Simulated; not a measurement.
# InSe: two normal modes frozen in, part 2 of 4

How does the energy of InSe (C2/m, No. 12; 4 atoms in the cell) change over two coordinates at once? A grid of runs gives the map.

DFT LDA, scalar-relativistic, plane waves, PAW. The steps go on from the part before.

### Step 4. Full relaxation

Contents of input.yaml:

```yaml
crystal:
  lattice:
    - [5.8359722871, -2.0392986586, 0.0150505944]
    - [5.8359722871, 2.0392986586, 0.0150505944]
    - [-1.5796226677, 0.0, 4.1385794769]
  atoms:
    - { symbol: In, position: [0.8845125164, 0.8845125164, 0.0174969894] }
    - { symbol: In, position: [0.1154874836, 0.1154874836, 0.9825030106] }
    - { symbol: Se, position: [0.6519873749, 0.6519873749, 0.6331119563] }
    - { symbol: Se, position: [0.3480126251, 0.3480126251, 0.3668880437] }
basis:
  ecutwfc: 420
kpoints:
  mp_grid: { grid: [8, 8, 8] }
hamiltonian:
  xc: lda
  pseudopotentials: { kind: paw, paw: { folder: soft_1 } }
scf:
  occupations: { method: gaussian, width: 0.02 }
output:
  forces: true
  stress: true
  eigenvalues: true
relax:
  adjacent_minimum: "off"
  f_tol: 0.005
  max_steps: 80
  cell: { stress_tol: 0.05 }
```

Run with:

```console
$ dft run input.yaml --threads 2 --pin off --max-ram 4096MiB --backend cpu --events-out ev --progress --plain --runs-dir out
```

The log of the run:

```text
Warning: <dir> the record states the generating functional pbe (its physics header spells it `PBE`), which answers neither for hamiltonian.xc's functional nor for the lda family's — results may be inconsistent (PPs are generated against a specific XC)
Warning: <dir> the record states the generating functional pbe (its physics header spells it `PBE`), which answers neither for hamiltonian.xc's functional nor for the lda family's — results may be inconsistent (PPs are generated against a specific XC)
Warning: RAYON_NUM_THREADS=2 ignored (pool sized by the plan → 2); use --threads N
Engine: dft, aarch64-unknown-linux-gnu
Pseudopotentials: kind: paw
Pseudopotential: In, paw, valence charge 13, recommended cutoff 420 eV (normal), <dir>
Pseudopotential: Se, paw, valence charge 16, recommended cutoff 420 eV (normal), <dir>
Functional definition: SPW92
  exchange = slater_x
  correlation = pw_c
Crystal: 4 atoms, lattice volume = 98.606 Å³
Basis set: ecut = 420 eV, 1931 PW (Γ)
Bands: 35, of which v1, the nominal top of the filled ones, is band 29 counted from 1 (28 counted from 0)
Symmetry: 4 space group operations
Space group: C2/m (ITA 12), of the structure as read, at distance tolerance 4.6e-5 Å
k-points: 150 of 512
Non-local potential: In, projectors of the file, l = 0: 2, l = 1: 2, l = 2: 2, l = 3: 1
Non-local potential: Se, projectors of the file, l = 0: 2, l = 1: 2, l = 2: 3, l = 3: 1
PAW form: soft (Blöchl's): semilocal exchange-correlation on the pseudo side does not see the compensation charge
PAW frozen core: In, regenerated for the run's functional, and the local potential with it (the file was generated under x = pbe(κ = 0.804, μ = 0.2195149727645171), c = pbe(β = 0.06672455060314922))
PAW frozen core: Se, regenerated for the run's functional, and the local potential with it (the file was generated under x = pbe(κ = 0.804, μ = 0.2195149727645171), c = pbe(β = 0.06672455060314922))
PAW one-centre angular grid: In, 590 points (default); XC on 64 Gauss nodes
PAW one-centre angular grid: Se, 590 points (default); XC on 64 Gauss nodes
Initial density: superposition of atomic densities (chi_scale 0.1, normalization cell, long waves kept (reshape's long-wave potential 0.02 eV rms))
Initial wavefunctions: pseudopotential atomic-orbital guess
Functional: x = slater, c = lda
SCF iter   1: F=—  HF=-21683.716735 eV  |F-HF|=—  |Δ(HF+E_count)|=         —  Δρ=3.91e-2  dr2=2.47e0  ethr=3.10e-3  ⟨swp⟩=6.7  Hψ=21577  notcnv=0
preconditioner: auto → Resta (q_TF=auto, 2.497 Å⁻¹)  ε∞=3.5  [insulator: Δε(μ)=0.478 eV  Ē_g=14.530 eV  σ=0.020 eV  W_gap=1.00  n_scr=32 (ndim 8)  ℏωp=23.1 eV  f_vac=0.000  D(μ)=0.00/eV (n_scr^D=0)  ε∞_Penn≈3.5]
SCF iter   2: F=—  HF=-21683.004701 eV  |F-HF|=—  |Δ(HF+E_count)|=   7.12e-1  Δρ=1.73e-2  dr2=3.32e-1  ethr=3.10e-3  ⟨swp⟩=3.8  Hψ=10008  notcnv=0  defer=249
SCF iter   3: F=—  HF=-21682.859919 eV  |F-HF|=—  |Δ(HF+E_count)|=   1.45e-1  Δρ=5.51e-3  dr2=2.76e-2  ethr=5.73e-4  ⟨swp⟩=2.5  Hψ=9987  notcnv=0  defer=249
SCF iter   4: F=—  HF=-21682.849045 eV  |F-HF|=—  |Δ(HF+E_count)|=   1.09e-2  Δρ=1.31e-3  dr2=2.29e-3  ethr=4.76e-5  ⟨swp⟩=3.0  Hψ=10430  notcnv=0  defer=249
SCF iter   5: F=—  HF=-21682.848700 eV  |F-HF|=—  |Δ(HF+E_count)|=   3.45e-4  Δρ=4.10e-4  dr2=1.56e-4  ethr=3.94e-6  ⟨swp⟩=3.0  Hψ=9878  notcnv=0  defer=249
SCF iter   6: F=—  HF=-21682.848712 eV  |F-HF|=—  |Δ(HF+E_count)|=   1.16e-5  Δρ=1.00e-4  dr2=1.16e-5  ethr=2.68e-7  ⟨swp⟩=2.2  Hψ=9386  notcnv=0  defer=249
SCF iter   7: F=—  HF=-21682.848713 eV  |F-HF|=—  |Δ(HF+E_count)|=   1.15e-6  Δρ=1.93e-5  dr2=3.70e-7  ethr=2.00e-8  ⟨swp⟩=2.0  Hψ=8094  notcnv=0  defer=249
SCF iter   8: F=-21682.848713 eV  HF=-21682.848713 eV  |F-HF|=1.67e-8  |Δ(HF+E_count)|=   1.48e-7  Δρ=5.02e-6  dr2=3.12e-8  ethr=1.72e-10  ⟨swp⟩=10.1  Hψ=24413  notcnv=0
SCF 1 converged in 8 iterations: F = -21682.848713 eV  dr2 = 3.12e-8
relax step   1: F+E_penalty+E_count = -21682.84871305 eV  Δ(F+E_penalty+E_count) = +0.000e0 eV  max|allowed force component| = 2.708e-2 eV/Å  Δτ_max = 0.0000 Å  P = +0.089 GPa  Ω = 98.606 Å³  (8 SCF iters, dr2 threshold 1.00e-7 eV, accepted)
Crystal: 4 atoms, lattice volume = 98.841 Å³
Initial density: handed on by an earlier stage of this run
Initial wavefunctions: those handed on with the density
iter 1 solved again at ethr=2.54e-6 eV; its pass at ethr=3.10e-3 eV (dr2=1.47e-3 eV) is discarded
SCF iter   1: F=—  HF=-21682.848953 eV  |F-HF|=—  |Δ(HF+E_count)|=         —  Δρ=1.38e-3  dr2=1.54e-3  ethr=2.54e-6  ⟨swp⟩=2.5  Hψ=25827  notcnv=0
preconditioner: auto → Resta (q_TF=auto, 2.496 Å⁻¹)  ε∞=3.7  [insulator: Δε(μ)=0.507 eV  Ē_g=14.039 eV  σ=0.020 eV  W_gap=1.00  n_scr=32 (ndim 8)  ℏωp=23.0 eV  f_vac=0.006  D(μ)=0.00/eV (n_scr^D=0)  ε∞_Penn≈3.7]
SCF iter   2: F=—  HF=-21682.848477 eV  |F-HF|=—  |Δ(HF+E_count)|=   4.77e-4  Δρ=5.32e-4  dr2=1.64e-4  ethr=2.54e-6  ⟨swp⟩=3.0  Hψ=10489  notcnv=0
SCF iter   3: F=—  HF=-21682.848441 eV  |F-HF|=—  |Δ(HF+E_count)|=   3.57e-5  Δρ=1.12e-4  dr2=6.22e-6  ethr=2.82e-7  ⟨swp⟩=2.0  Hψ=10421  notcnv=0
SCF iter   4: F=—  HF=-21682.848449 eV  |F-HF|=—  |Δ(HF+E_count)|=   8.27e-6  Δρ=3.12e-5  dr2=5.19e-7  ethr=1.07e-8  ⟨swp⟩=2.0  Hψ=9600  notcnv=0
SCF iter   5: F=-21682.848449 eV  HF=-21682.848449 eV  |F-HF|=3.29e-8  |Δ(HF+E_count)|=   3.28e-8  Δρ=4.92e-6  dr2=2.89e-8  ethr=9.54e-11  ⟨swp⟩=6.0  Hψ=22920  notcnv=0
SCF 2 converged in 5 iterations: F = -21682.848449 eV  dr2 = 2.89e-8
relax step   2: F+E_penalty+E_count = -21682.84844899 eV  Δ(F+E_penalty+E_count) = +2.641e-4 eV  max|allowed force component| = 4.258e-2 eV/Å  Δτ_max = 0.0161 Å  P = -0.104 GPa  Ω = 98.841 Å³  energy of the carried Pulay correction = -2.930e-5 eV  (5 SCF iters, dr2 threshold 5.53e-8 eV, rejected (line search))
Crystal: 4 atoms, lattice volume = 98.649 Å³
Basis set: ecut = 420 eV, 1927 PW (Γ)
iter 1 solved again at ethr=7.71e-7 eV; its pass at ethr=3.10e-3 eV (dr2=4.47e-4 eV) is discarded
SCF iter   1: F=—  HF=-21682.849137 eV  |F-HF|=—  |Δ(HF+E_count)|=         —  Δρ=7.84e-4  dr2=4.68e-4  ethr=7.71e-7  ⟨swp⟩=2.1  Hψ=25527  notcnv=0
preconditioner: auto → Resta (q_TF=auto, 2.497 Å⁻¹)  ε∞=3.7  [insulator: Δε(μ)=0.474 eV  Ē_g=14.049 eV  σ=0.020 eV  W_gap=1.00  n_scr=32 (ndim 8)  ℏωp=23.0 eV  f_vac=0.006  D(μ)=0.00/eV (n_scr^D=0)  ε∞_Penn≈3.7]
SCF iter   2: F=—  HF=-21682.848991 eV  |F-HF|=—  |Δ(HF+E_count)|=   1.46e-4  Δρ=3.06e-4  dr2=5.17e-5  ethr=7.71e-7  ⟨swp⟩=3.0  Hψ=10165  notcnv=0
SCF iter   3: F=—  HF=-21682.848980 eV  |F-HF|=—  |Δ(HF+E_count)|=   1.14e-5  Δρ=6.45e-5  dr2=2.01e-6  ethr=8.91e-8  ⟨swp⟩=2.0  Hψ=9657  notcnv=0
SCF iter   4: F=—  HF=-21682.848982 eV  |F-HF|=—  |Δ(HF+E_count)|=   2.26e-6  Δρ=1.91e-5  dr2=2.03e-7  ethr=3.47e-9  ⟨swp⟩=2.0  Hψ=9600  notcnv=0
SCF iter   5: F=—  HF=-21682.848982 eV  |F-HF|=—  |Δ(HF+E_count)|=   1.88e-8  Δρ=3.45e-6  dr2=1.93e-8  ethr=3.51e-10  ⟨swp⟩=2.0  Hψ=9600  notcnv=0
SCF iter   6: F=—  HF=-21682.848982 eV  |F-HF|=—  |Δ(HF+E_count)|=   1.45e-8  Δρ=1.34e-6  dr2=1.89e-9  ethr=3.33e-11  ⟨swp⟩=2.0  Hψ=9600  notcnv=0
SCF iter   7: F=—  HF=-21682.848982 eV  |F-HF|=—  |Δ(HF+E_count)|=  8.59e-10  Δρ=4.12e-7  dr2=1.32e-10  ethr=3.26e-12  ⟨swp⟩=2.0  Hψ=9600  notcnv=0
SCF iter   8: F=-21682.848982 eV  HF=-21682.848982 eV  |F-HF|=7.28e-12  |Δ(HF+E_count)|=  7.28e-12  Δρ=7.69e-8  dr2=6.19e-12  ethr=1.00e-12  ⟨swp⟩=4.2  Hψ=18930  notcnv=0
SCF 3 converged in 8 iterations: F = -21682.848982 eV  dr2 = 6.19e-12
relax step   3: F+E_penalty+E_count = -21682.84898178 eV  Δ(F+E_penalty+E_count) = -2.687e-4 eV  max|allowed force component| = 6.066e-3 eV/Å  Δτ_max = 0.0073 Å  P = +0.003 GPa  Ω = 98.649 Å³  energy of the carried Pulay correction = -5.449e-6 eV  (8 SCF iters, accepted)
Crystal: 4 atoms, lattice volume = 98.678 Å³
iter 1 solved again at ethr=4.63e-9 eV; its pass at ethr=3.10e-3 eV (dr2=2.68e-6 eV) is discarded
SCF iter   1: F=—  HF=-21682.848991 eV  |F-HF|=—  |Δ(HF+E_count)|=         —  Δρ=5.76e-5  dr2=2.61e-6  ethr=4.63e-9  ⟨swp⟩=2.6  Hψ=24908  notcnv=0
preconditioner: auto → Resta (q_TF=auto, 2.497 Å⁻¹)  ε∞=3.7  [insulator: Δε(μ)=0.475 eV  Ē_g=14.046 eV  σ=0.020 eV  W_gap=1.00  n_scr=32 (ndim 8)  ℏωp=23.0 eV  f_vac=0.006  D(μ)=0.00/eV (n_scr^D=0)  ε∞_Penn≈3.7]
SCF iter   2: F=—  HF=-21682.848991 eV  |F-HF|=—  |Δ(HF+E_count)|=   8.40e-7  Δρ=2.27e-5  dr2=3.66e-7  ethr=4.50e-9  ⟨swp⟩=2.0  Hψ=7848  notcnv=0
SCF iter   3: F=—  HF=-21682.848990 eV  |F-HF|=—  |Δ(HF+E_count)|=   8.61e-8  Δρ=5.24e-6  dr2=2.68e-8  ethr=6.31e-10  ⟨swp⟩=2.0  Hψ=8100  notcnv=0
SCF iter   4: F=—  HF=-21682.848990 eV  |F-HF|=—  |Δ(HF+E_count)|=   6.68e-9  Δρ=1.28e-6  dr2=2.03e-9  ethr=3.97e-12  ⟨swp⟩=3.0  Hψ=24042  notcnv=0
SCF iter   5: F=-21682.848990 eV  HF=-21682.848990 eV  |F-HF|=4.00e-11  |Δ(HF+E_count)|=   1.94e-9  Δρ=4.38e-7  dr2=1.85e-10  ethr=3.49e-12  ⟨swp⟩=4.0  Hψ=18901  notcnv=0
SCF 4 converged in 5 iterations: F = -21682.848990 eV  dr2 = 1.85e-10
relax step   4: F+E_penalty+E_count = -21682.84899048 eV  Δ(F+E_penalty+E_count) = -8.701e-6 eV  max|allowed force component| = 3.122e-3 eV/Å  Δτ_max = 0.0007 Å  P = -0.009 GPa  Ω = 98.678 Å³  energy of the carried Pulay correction = -9.045e-6 eV  (5 SCF iters, dr2 threshold 2.30e-9 eV, accepted)
Initial wavefunctions: pseudopotential atomic-orbital guess (no wavefunctions were taken with the density)
iter 1 solved again at ethr=6.81e-8 eV; its pass at ethr=3.10e-3 eV (dr2=3.95e-5 eV) is discarded
SCF iter   1: F=—  HF=-21682.848999 eV  |F-HF|=—  |Δ(HF+E_count)|=         —  Δρ=5.67e-5  dr2=6.61e-8  ethr=6.81e-8  ⟨swp⟩=3.4  Hψ=36349  notcnv=0
SCF iter   2: F=—  HF=-21682.849001 eV  |F-HF|=—  |Δ(HF+E_count)|=   1.76e-6  Δρ=2.86e-5  dr2=1.69e-8  ethr=1.14e-10  ⟨swp⟩=2.1  Hψ=8524  notcnv=0
SCF iter   3: F=—  HF=-21682.849002 eV  |F-HF|=—  |Δ(HF+E_count)|=   7.94e-7  Δρ=4.36e-7  dr2=1.55e-10  ethr=2.91e-11  ⟨swp⟩=1.3  Hψ=5769  notcnv=0
SCF iter   4: F=-21682.849002 eV  HF=-21682.849002 eV  |F-HF|=2.91e-11  |Δ(HF+E_count)|=  3.86e-10  Δρ=1.26e-7  dr2=1.08e-11  ethr=1.00e-12  ⟨swp⟩=5.1  Hψ=22653  notcnv=0
SCF 5 converged in 4 iterations: F = -21682.849002 eV  dr2 = 1.08e-11
relax step   5: F+E_penalty+E_count = -21682.84900172 eV  Δ(F+E_penalty+E_count) = -1.123e-5 eV  max|allowed force component| = 3.121e-3 eV/Å  Δτ_max = 0.0000 Å  P = -0.009 GPa  Ω = 98.678 Å³  stress off target by 2.48e-2 GPa  SCF on the basis re-selected at this cell (its energy is not comparable with the rows above)  (4 SCF iters)
basis re-selected at this cell: Δ(F+E_penalty+E_count) = -1.123e-5 eV, ΔP = +0.000 GPa vs the last step (what re-selecting the basis moved, of the pressure what is left beyond the Pulay correction that the steps carried, after the strain that the cell walked since its last selection, with what the two solves' SCF thresholds leave and, on support functions, any second-order correction that the steps lacked; it is no measure of the basis error at this ecutwfc). This SCF's stress stands 2.48e-2 GPa from its target on what of the cell is left free (relax.cell.stress_tol is 5.00e-2 GPa) and its largest allowed force component is 3.12e-3 eV/Å (relax.f_tol is 5.00e-3 eV/Å): within both
SCF converged after 4 iterations
Free energy (F): -21682.849002 eV
Harris-Foulkes:  -21682.849002 eV  (|F-HF|=2.91e-11)
Internal energy: -21682.849002 eV  (E = F + TS)
E sigma→0 (E₀):  -21682.849002 eV
Fermi energy:    9.146717 eV
--- Per-component energies (eV) ---
  E_band       = -817.970267
  E_kinetic    = 662.406998
  E_local      = -7414.591363  (includes V_loc(G=0)·N_el)
  E_nonlocal   = -39.853969
  E_hartree    = 3641.313562
  E_xc         = -454.660751
  E_vxc        = -363.595506  (∫ρ·V_xc dr)
  E_paw        = -12229.667885  (= ΣΔE_a)
  E_vpaw       = -944.962730  (= ΣTr[D̂ρ^β])
  E_aug_tail   = -0.000616  (compensation charges beyond the density's cutoff)
  E_ewald      = -5852.798768
  E_core_change = 5.003789  (= ΣΔE_core)
  E_smearing   = -0.000000  (= −TS)
  E_closure    = 0.000000  (closes the sum)
  Σ components = -21682.849002   (vs F -21682.849002, Δ=0.00e0)
--- Forces (eV/Å), atoms counted from 1 ---
  atom   1  In    -0.00120847     0.00000000     0.00312095
  atom   2  In     0.00120847    -0.00000000    -0.00312095
  atom   3  Se    -0.00265135     0.00000000     0.00036626
  atom   4  Se     0.00265135    -0.00000000    -0.00036626
  max |Σ_I F_I| component: 4.34e-19 eV/Å
--- Stress (GPa, compression-positive) ---
       -0.005352      -0.000000       0.016604
       -0.000000      -0.011472       0.000000
        0.016604       0.000000      -0.010665
  P = ⅓ Tr σ = -0.0092 GPa (-0.092 kbar)
--- Band table (eV; the first three rows and the last of 150) ---
  k-point 0: bands = ["-38.6550", "-38.6538", "-38.6517", "-38.6514", "-38.6359", "-38.6357", "-38.6277", "-38.6273", "-38.6213", "-38.6213", "-5.8827", "-5.7752", "-5.5037", "-5.4862", "-5.4485", "-5.4431", "-5.4093", "-5.3255", "-5.3157", "-5.1718", "-5.0164", "-2.8316", "3.9567", "4.5455", "4.9916", "6.0611", "6.3091", "6.8534", "7.1609", "11.4187", "12.2900", "12.8519", "13.8655", "14.0583", "14.3582"]
  k-point 1: bands = ["-38.6550", "-38.6538", "-38.6517", "-38.6514", "-38.6359", "-38.6357", "-38.6277", "-38.6273", "-38.6213", "-38.6213", "-5.8841", "-5.7750", "-5.5055", "-5.4845", "-5.4490", "-5.4471", "-5.4092", "-5.3249", "-5.3093", "-5.1739", "-4.9283", "-2.9074", "3.7394", "4.2409", "4.8478", "6.3685", "6.4640", "7.2396", "7.3816", "11.2222", "11.7083", "13.0370", "13.3889", "13.9352", "15.2245"]
  k-point 2: bands = ["-38.6550", "-38.6538", "-38.6517", "-38.6514", "-38.6359", "-38.6357", "-38.6277", "-38.6273", "-38.6213", "-38.6212", "-5.8843", "-5.7758", "-5.5098", "-5.4796", "-5.4559", "-5.4462", "-5.4096", "-5.3239", "-5.3005", "-5.1781", "-4.6792", "-3.1257", "3.0305", "3.8407", "5.1231", "6.5415", "7.1744", "7.4113", "8.1754", "10.6226", "10.7925", "12.6364", "13.4122", "14.6418", "15.3799"]
  k-point 149: bands = ["-38.6552", "-38.6536", "-38.6520", "-38.6511", "-38.6361", "-38.6356", "-38.6276", "-38.6274", "-38.6213", "-38.6211", "-5.8982", "-5.6155", "-5.5996", "-5.5758", "-5.4920", "-5.4424", "-5.4002", "-5.3706", "-5.2181", "-5.1586", "-4.3037", "-3.3235", "2.1284", "3.1068", "6.1345", "7.1772", "7.1923", "7.4456", "8.5042", "10.7206", "11.7774", "11.8996", "12.5066", "13.5776", "14.6230"]
--- Relaxed structure (4 steps of the walk, 3 accepted, 1 SCFs on fresh bases) ---
  F+E_penalty+E_count = -21682.84900172 eV   max|allowed force component| = 3.121e-3 eV/Å   (the final SCF, on the basis selected at the relaxed cell)
  cell:  # Å, volume = 98.6783 Å³
    - [5.841607039793544, -2.041472678727355, 0.021037213978307767]
    - [5.841607039793544, 2.041472678727355, 0.021037213978307767]
    - [-1.5768844411621583, 1.5475580468888328e-18, 4.131609895056698]
  atoms:
    - { symbol: In, position: [0.8848498158772293, 0.8848498158772293, 0.01872358532772647] }
    - { symbol: In, position: [0.11515018412277064, 0.11515018412277064, 0.9812764146722734] }
    - { symbol: Se, position: [0.6525582695866393, 0.6525582695866393, 0.6327853593164713] }
    - { symbol: Se, position: [0.3474417304133607, 0.3474417304133607, 0.36721464068352866] }
```

Run time: 2.5 min. Hardware: 2 threads of Arm Neoverse N1, shared host; peak memory 0.63 GiB.

Step by step:

| step | energy from step 1 (eV/cell) | largest force component (eV/Å) | pressure (GPa) | volume (Å³) |
| --- | --- | --- | --- | --- |
| 1 | 0.0000 | 0.0271 | 0.09 | 98.61 |
| 2 | 0.0003 | 0.0426 | -0.10 | 98.84 |
| 3 | -0.0003 | 0.0061 | 0.00 | 98.65 |
| 4 | -0.0003 | 0.0031 | -0.01 | 98.68 |
| 5 | -0.0003 | 0.0031 | -0.01 | 98.68 |

Step 1 is the start. Step 5 repeats the geometry before it on a plane-wave basis chosen anew for that cell, so its energy need not be comparable with the rows above. Step 2 was tried and not accepted.

Lengths and angles in the start's conventional setting:

|  | before | after | change |
| --- | --- | --- | --- |
| a (Å) | 11.672 | 11.683 | +0.1 % |
| b (Å) | 4.079 | 4.083 | +0.1 % |
| c (Å) | 4.430 | 4.422 | -0.2 % |
| β (°) | 110.74 | 110.68 | -0.1 % |
| volume (Å³/atom) | 24.65 | 24.67 | +0.1 % |
| shortest distance (Å) | 2.644 | 2.647 | +0.1 % |
| space group (0.01 Å) | C2/m | C2/m | same |

Forces and stress were held to the start's 4 operations: a distortion of lower symmetry was not tested.

### Step 5. Second relaxation, mesh chosen anew

Contents of input.yaml:

```yaml
crystal:
  lattice:
    - [5.8416070398, -2.0414726787, 0.021037214]
    - [5.8416070398, 2.0414726787, 0.021037214]
    - [-1.5768844412, 0.0, 4.1316098951]
  atoms:
    - { symbol: In, position: [0.8848498159, 0.8848498159, 0.0187235853] }
    - { symbol: In, position: [0.1151501841, 0.1151501841, 0.9812764147] }
    - { symbol: Se, position: [0.6525582696, 0.6525582696, 0.6327853593] }
    - { symbol: Se, position: [0.3474417304, 0.3474417304, 0.3672146407] }
basis:
  ecutwfc: 420
kpoints:
  mp_grid: { grid: [10, 10, 8] }
hamiltonian:
  xc: lda
  pseudopotentials: { kind: paw, paw: { folder: soft_1 } }
scf:
  occupations: { method: gaussian, width: 0.02 }
output:
  forces: true
  stress: true
  eigenvalues: true
relax:
  adjacent_minimum: "off"
  f_tol: 0.005
  max_steps: 80
  cell: { stress_tol: 0.05 }
```

Run with:

```console
$ dft run input.yaml --threads 2 --pin off --max-ram 4096MiB --backend cpu --events-out ev --progress --plain --runs-dir out
```

The log of the run (excerpt; [...] marks lines left out):

```text
Warning: <dir> the record states the generating functional pbe (its physics header spells it `PBE`), which answers neither for hamiltonian.xc's functional nor for the lda family's — results may be inconsistent (PPs are generated against a specific XC)
[...]
Warning: RAYON_NUM_THREADS=2 ignored (pool sized by the plan → 2); use --threads N
[...]
[... 4 set-up lines as earlier in the session ...]
[...]
  F+E_penalty+E_count = -21682.84897969 eV   max|allowed force component| = 2.960e-3 eV/Å   (the final SCF, on the basis selected at the relaxed cell)
  cell:  # Å, volume = 98.6783 Å³
    - [5.8416070398, -2.0414726787, 0.021037214]
    - [5.8416070398, 2.0414726787, 0.021037214]
    - [-1.5768844412, 0.0, 4.1316098951]
  atoms:
    - { symbol: In, position: [0.8848498159, 0.8848498159, 0.0187235853] }
    - { symbol: In, position: [0.11515018410000002, 0.11515018410000002, 0.9812764147] }
    - { symbol: Se, position: [0.6525582695999999, 0.6525582695999999, 0.6327853592999999] }
    - { symbol: Se, position: [0.3474417304, 0.3474417304, 0.3672146407] }
```

Wall time 97 s (2 threads of Arm Neoverse N1, shared host); peak memory 0.78 GiB.

The steps of the relaxation:

```
step  energy from step 1 (eV/cell)  largest force component (eV/Å)  pressure (GPa)  volume (Å³)
   1                        0.0000                          0.0029           -0.01        98.68
   2                        0.0000                          0.0030           -0.01        98.68
```

Step 1 is the start. Step 2 repeats the geometry before it on a plane-wave basis chosen anew for that cell, so its energy need not be comparable with the rows above.

Lengths and angles in the start's conventional setting:

|  | before | after | change |
| --- | --- | --- | --- |
| a (Å) | 11.683 | 11.683 | 0.0 % |
| b (Å) | 4.083 | 4.083 | 0.0 % |
| c (Å) | 4.422 | 4.422 | 0.0 % |
| volume (Å³/atom) | 24.67 | 24.67 | 0.0 % |
| shortest distance (Å) | 2.647 | 2.647 | 0.0 % |
| space group (0.01 Å) | C2/m | C2/m | same |

Forces and stress were held to the start's 4 operations: a distortion of lower symmetry was not tested.

### Step 6. Changed: xc_grid 2, preconditioner none

input.yaml: that of step 5 with these lines changed.

```diff
@@ -12,2 +12,3 @@
   ecutwfc: 420
+  xc_grid: 2
 kpoints:
@@ -19,10 +20,6 @@
   occupations: { method: gaussian, width: 0.02 }
+  mixing: { preconditioner: none }
 output:
   forces: true
+  eigenvalues: true
   stress: true
-  eigenvalues: true
-relax:
-  adjacent_minimum: "off"
-  f_tol: 0.005
-  max_steps: 80
-  cell: { stress_tol: 0.05 }
```

Run with:

```console
$ dft run input.yaml --threads 2 --pin off --max-ram 4096MiB --backend cpu --events-out ev --progress --plain --runs-dir out
```

The log of the run (excerpt; [...] marks lines left out):

```text
Warning: <dir> the record states the generating functional pbe (its physics header spells it `PBE`), which answers neither for hamiltonian.xc's functional nor for the lda family's — results may be inconsistent (PPs are generated against a specific XC)
[...]
Warning: RAYON_NUM_THREADS=2 ignored (pool sized by the plan → 2); use --threads N
[...]
[... 4 set-up lines as earlier in the session ...]
[...]
SCF converged after 8 iterations
Free energy (F): -21682.848982 eV
[...]
E sigma→0 (E₀):  -21682.848982 eV
Fermi energy:    9.144530 eV
[...]
--- Forces (eV/Å), atoms counted from 1 ---
  atom   1  In    -0.00089608     0.00000000     0.00298734
  atom   2  In     0.00089608    -0.00000000    -0.00298734
  atom   3  Se    -0.00260397     0.00000000     0.00004958
  atom   4  Se     0.00260397    -0.00000000    -0.00004958
[...]
--- Stress (GPa, compression-positive) ---
       -0.007128      -0.000000       0.014365
       -0.000000      -0.013649       0.000000
        0.014365       0.000000      -0.007326
  P = ⅓ Tr σ = -0.0094 GPa (-0.094 kbar)
--- Band table (eV; the first three rows and the last of 227) ---
[...]
```

Run time: 50 s. Hardware: 2 threads of Arm Neoverse N1, shared host; peak memory 0.75 GiB.

| run | ending | energy change | pressure (GPa) | gap (eV) | force (eV/Å) | cycles | time |
| --- | --- | --- | --- | --- | --- | --- | --- |
| step 5 | converged | 0 | 0.0 | 0.51 | 0.00 | - | 97 s |
| variant | converged | 0.0 meV/atom | 0.0 | 0.51 | 0.00 | 8 | 50 s |

Changing the numerical grids and mixing leaves the energy as it was (0.0 meV/atom).

(Continued in part 3 of 4.)
